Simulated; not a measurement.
# YIn3: response to strain

Aim: deform YIn3 (zz strain of +1 %) and compute stress, forces and field gradients with LAPW, PAW and all-electron datasets made for the crystal.

Computed with an electronic-structure code (DFT PBEsol, scalar-relativistic, unless a step's input says otherwise).

### Step 1. The structure to begin with

The structure is cubic, space group Pm-3m (No. 221). The conventional cell has a = 4.600 Å, b = 4.600 Å, c = 4.600 Å, α = 90.00°, β = 90.00°, γ = 90.00°. Y (site symmetry m-3m) is surrounded by 12 In at 3.25 Å. Around In (site symmetry 4/mmm) lie 4 Y at 3.25 Å and 8 In at 3.25 Å.

Coordinates:

```
Y In
1.0
     4.60000    0.00000    0.00000
     0.00000    4.60000    0.00000
     0.00000    0.00000    4.60000
Y In
1 3
Cartesian
  0.0000 0.0000 0.0000
  0.0000 2.3000 2.3000
  2.3000 0.0000 2.3000
  2.3000 2.3000 0.0000
```

Atoms are numbered in the order of the input: Y1, In2, In3, In4.

### Step 2. The deformed structure

Space group Pm-3m before, P4/mmm after.

### Step 3. LAPW, all electrons

Contents of input.yaml:

```yaml
crystal:
  lattice:
    - [4.6, 0.0, 0.0]
    - [0.0, 4.6, 0.0]
    - [0.0, 0.0, 4.646]
  atoms:
    - { symbol: "Y", position: [0.0, 0.0, 0.0] }
    - { symbol: In, position: [0.0, 0.5, 0.5] }
    - { symbol: In, position: [0.5, 0.0, 0.5] }
    - { symbol: In, position: [0.5, 0.5, 0.0] }
kpoints:
  mp_grid: { grid: [8, 8, 8] }
  band_path:
    path:
      - [0.0, 0.0, 0.0]
      - [0.0, 0.5, 0.0]
      - [0.5, 0.5, 0.0]
      - [0.0, 0.0, 0.0]
      - [0.0, 0.0, 0.5]
      - [0.0, 0.5, 0.5]
      - [0.5, 0.5, 0.5]
      - [0.0, 0.0, 0.5]
      - [0.0, 0.5, 0.0]
    npoints: 5
scf:
  occupations: { method: fermi_dirac, width: 0.08 }
hamiltonian:
  xc: pbesol
  pseudopotentials: { kind: all_electron, lapw: { basis_error: 0.001 } }
output:
  forces: true
  stress: true
  eigenvalues: true
```

The run is started by

```console
$ dft run input.yaml --threads 1 --pin off --max-ram 4096MiB --backend cpu --events-out ev --progress --plain --runs-dir out
```

What it wrote, shortened:

```text
LAPW: plane waves up to 6.851 Å⁻¹, error target 1.0e-3 eV per atom; small_component_spin mean_spin; Y in spheres of 1.626 Å, 21 of its electrons in bands, Dirac shells []; In in spheres of 1.626 Å, 21 of its electrons in bands, Dirac shells []
[...]
Pseudopotentials: kind: all_electron
Pseudopotential: Y, LAPW, valence charge 21, Koelling and Harmon's equation, gaussian nucleus
Pseudopotential: In, LAPW, valence charge 21, Koelling and Harmon's equation, gaussian nucleus
Functional definition: PBEsol
[...]
Crystal: 4 atoms, lattice volume = 98.309 Å³
Basis set: ecut = 178.80010243707304 eV, 515 PW (Γ), exchange–correlation at level 2
Bands: 51, of which v1, the nominal top of the filled ones, is band 42 counted from 1 (41 counted from 0)
Symmetry: 16 space group operations
Space group: P4/mmm (ITA 123), of the structure as read, at distance tolerance 4.6e-5 Å
k-points: 75 of 512
[...]
SCF iter   1: F=—  HF=-571988.720230 eV  |F-HF|=—  |Δ(HF+E_count)|=         —  Δρ=1.12e-2  dr2=3.08e-1  ethr=3.66e-4  ⟨swp⟩=2.9  Hψ=24359  notcnv=0
[...]
the basis was enlarged: its passes take 124.2 KiB over the memory plan, 1 of 1 planned eigensolver slots
[...]
SCF iter  12: F=-571988.393270 eV  HF=-571988.393270 eV  |F-HF|=8.15e-10  |Δ(HF+E_count)|=   4.26e-8  Δρ=1.13e-6  dr2=1.94e-9  ethr=2.16e-11  ⟨swp⟩=2.0  Hψ=11758  notcnv=0
[...]
NSCF: frozen V_eff on 41 k-points
SCF converged after 12 iterations
Free energy (F): -571988.393270 eV
[...]
E sigma→0 (E₀):  -571988.377798 eV
Entropy (-TS):   -0.030944 eV (-7.736 meV/atom)
Fermi energy:    14.624441 eV
[...]
--- Forces (eV/Å), atoms counted from 1 ---
  atom   1  Y      0.00000000    -0.00000000     0.00000000
  atom   2  In     0.00000000     0.00000000     0.00000000
  atom   3  In    -0.00000000    -0.00000000     0.00000000
  atom   4  In     0.00000000     0.00000000     0.00000000
[...]
--- Stress (GPa, compression-positive) ---
       -1.637965       0.000000       0.000000
        0.000000      -1.637965       0.000000
        0.000000       0.000000      -2.212258
  P = ⅓ Tr σ = -1.8294 GPa (-18.294 kbar)
--- Band table (eV; the first three rows and the last of 75) ---
[...]
```

Run time: 66 s. Hardware: 1 thread of Intel Xeon Platinum 8488C (Sapphire Rapids), shared host; peak memory 0.72 GiB.

Read from it: pressure -1.83 GPa; no gap.

### Step 4. PAW with frozen cores

Contents of input.yaml:

```yaml
crystal:
  lattice:
    - [4.6, 0.0, 0.0]
    - [0.0, 4.6, 0.0]
    - [0.0, 0.0, 4.646]
  atoms:
    - { symbol: "Y", position: [0.0, 0.0, 0.0] }
    - { symbol: In, position: [0.0, 0.5, 0.5] }
    - { symbol: In, position: [0.5, 0.0, 0.5] }
    - { symbol: In, position: [0.5, 0.5, 0.0] }
kpoints:
  mp_grid: { grid: [8, 8, 8] }
scf:
  occupations: { method: fermi_dirac, width: 0.08 }
hamiltonian:
  xc: pbesol
  pseudopotentials: { kind: paw }
output:
  forces: true
  stress: true
  eigenvalues: true
  efg: { contact_densities: true }
```

The run is started by

```console
$ dft run input.yaml --threads 1 --pin off --max-ram 4096MiB --backend cpu --events-out ev --progress --plain --runs-dir out
```

What it wrote, shortened:

```text
Y, In: output.efg is read without spin–orbit coupling, which moves field gradients at and beside such atoms by some per cent and up to a factor of two; PAW files take it under magnetization.noncollinear and magnetization.spin_orbit
[...]
Pseudopotentials: kind: paw
Pseudopotential: Y, paw, valence charge 11, recommended cutoff 420 eV (normal)
Pseudopotential: In, paw, valence charge 13, recommended cutoff 420 eV (normal)
[... 1 set-up line as earlier in the session ...]
[...]
Crystal: 4 atoms, lattice volume = 98.309 Å³
Basis set: ecut = 420 eV, 1935 PW (Γ), exchange–correlation on 64×64×64 points (8 copies of the dense FFT grid, shifted against one another)
Bands: 30, of which v1, the nominal top of the filled ones, is band 25 counted from 1 (24 counted from 0)
[... 2 set-up lines as earlier in the session ...]
k-points: 75 of 512
[...]
--- Stress (GPa, compression-positive) ---
       -1.646020       0.000000       0.000000
        0.000000      -1.646020       0.000000
        0.000000       0.000000      -2.220367
  P = ⅓ Tr σ = -1.8375 GPa (-18.375 kbar)
--- PAW observables at the nuclei: V_zz in 10²¹ V/m², potentials from the cell's mean, atoms counted from 1 ---
  atom   1  Y  V_zz =    +0.356998   η = 0.0000   by run symmetry: allowed
            electrostatic potential = -5718.034851 V   contact ρ = 443143.915585 e/Å³
  atom   2  In V_zz =   +11.012666   η = 0.0209   by run symmetry: allowed
            electrostatic potential = -7941.427894 V   contact ρ = 1131393.508223 e/Å³
  atom   3  In V_zz =   +11.012666   η = 0.0209   by run symmetry: allowed
            electrostatic potential = -7941.427894 V   contact ρ = 1131393.508223 e/Å³
  atom   4  In V_zz =   +11.507615   η = 0.0000   by run symmetry: allowed
            electrostatic potential = -7941.437846 V   contact ρ = 1131394.124430 e/Å³
--- Band table (eV; the first three rows and the last of 75) ---
[...]
```

It took 8.8 s on 1 thread of Intel Xeon Platinum 8488C (Sapphire Rapids), shared host; peak memory 0.58 GiB.

Read from it: pressure -1.84 GPa; no gap; Vzz Y1 0.36 (η = 0.00), In2 11.01 (η = 0.02), In4 11.51 (η = 0.00) (10²¹ V/m²).

### Step 5. Datasets made for this crystal

Changes to input.yaml since step 4:

```diff
@@ -16,3 +16,3 @@
   xc: pbesol
-  pseudopotentials: { kind: paw }
+  pseudopotentials: { kind: all_electron, datasets: crystal }
 output:
```

The run is started by

```console
$ dft run input.yaml --threads 1 --pin off --max-ram 4096MiB --backend cpu --events-out ev --progress --plain --runs-dir out
```

What it wrote, shortened:

```text
[...]
Y, In: output.efg is read without spin–orbit coupling, which moves field gradients at and beside such atoms by some per cent and up to a factor of two; PAW files take it under magnetization.noncollinear and magnetization.spin_orbit
[...]
[... 1 set-up line as earlier in the session ...]
Pseudopotential: Y, paw, valence charge 11, recommended cutoff 260 eV (normal), Koelling and Harmon's equation, gaussian nucleus
Pseudopotential: In, paw, valence charge 13, recommended cutoff 260 eV (normal), Koelling and Harmon's equation, gaussian nucleus
[... 1 set-up line as earlier in the session ...]
[...]
Crystal: 4 atoms, lattice volume = 98.309 Å³
Basis set: ecut = 260 eV, 933 PW (Γ), exchange–correlation on 50×50×50 points (8 copies of the dense FFT grid, shifted against one another)
Bands: 30, of which v1, the nominal top of the filled ones, is band 25 counted from 1 (24 counted from 0)
[...]
--- Stress (GPa, compression-positive) ---
       -1.638963       0.000000       0.000000
        0.000000      -1.638963       0.000000
        0.000000       0.000000      -2.213337
  P = ⅓ Tr σ = -1.8304 GPa (-18.304 kbar)
--- PAW observables at the nuclei: V_zz in 10²¹ V/m², potentials from the cell's mean, atoms counted from 1 ---
  atom   1  Y  V_zz =    +0.352935   η = 0.0000   by run symmetry: allowed
            electrostatic potential = -5716.146846 V   contact ρ = 443208.737305 e/Å³
  atom   2  In V_zz =   +11.060088   η = 0.0209   by run symmetry: allowed
            electrostatic potential = -7939.520919 V   contact ρ = 1131323.585163 e/Å³
  atom   3  In V_zz =   +11.060088   η = 0.0209   by run symmetry: allowed
            electrostatic potential = -7939.520919 V   contact ρ = 1131323.585167 e/Å³
  atom   4  In V_zz =   +11.553395   η = 0.0000   by run symmetry: allowed
            electrostatic potential = -7939.530171 V   contact ρ = 1131324.190944 e/Å³
--- Band table (eV; the first three rows and the last of 75) ---
[... band rows left out ...]
[...]
```

Wall time 24 s (1 thread of Intel Xeon Platinum 8488C (Sapphire Rapids), shared host); peak memory 0.79 GiB.

In short: pressure -1.83 GPa; no gap; Vzz Y1 0.35 (η = 0.00), In2 11.06 (η = 0.02), In4 11.55 (η = 0.00) (10²¹ V/m²).

### Step 6. Side by side

Stress (GPa, compression positive):

| method | xx | yy | zz | yz | xz | xy |
| --- | --- | --- | --- | --- | --- | --- |
| LAPW | -1.64 | -1.64 | -2.21 | 0.00 | 0.00 | 0.00 |
| PAW | -1.65 | -1.65 | -2.22 | 0.00 | 0.00 | 0.00 |
| crystal datasets | -1.64 | -1.64 | -2.21 | 0.00 | 0.00 | 0.00 |

```
          method  pressure (GPa)  Vzz Y1 (10²¹ V/m²)  Vzz In2 (10²¹ V/m²)  Vzz In4 (10²¹ V/m²)  SCF cycles, by the record's count
            LAPW           -1.83                   –                    –                    –                                 12
             PAW           -1.84                0.36                11.01                11.51                                  6
crystal datasets           -1.83                0.35                11.06                11.55                                  9
```

### Step 7. What came out

```
                                 quantity                                              value
                                 pressure  LAPW -1.83, PAW -1.84, crystal datasets -1.83 GPa
largest shear or deviatoric stress (LAPW)                                           0.38 GPa
```

The largest part of the stress beyond the pressure is 0.38 GPa in size, in the zz component; the atoms are carried along and not relaxed. No run of the undeformed cell stands beside it, so pressure and stress hold what the given cell had before the change, as far as its symmetry allows. PAW: stress within 0.01 GPa of LAPW. Crystal datasets: stress within 0.01 GPa of LAPW.
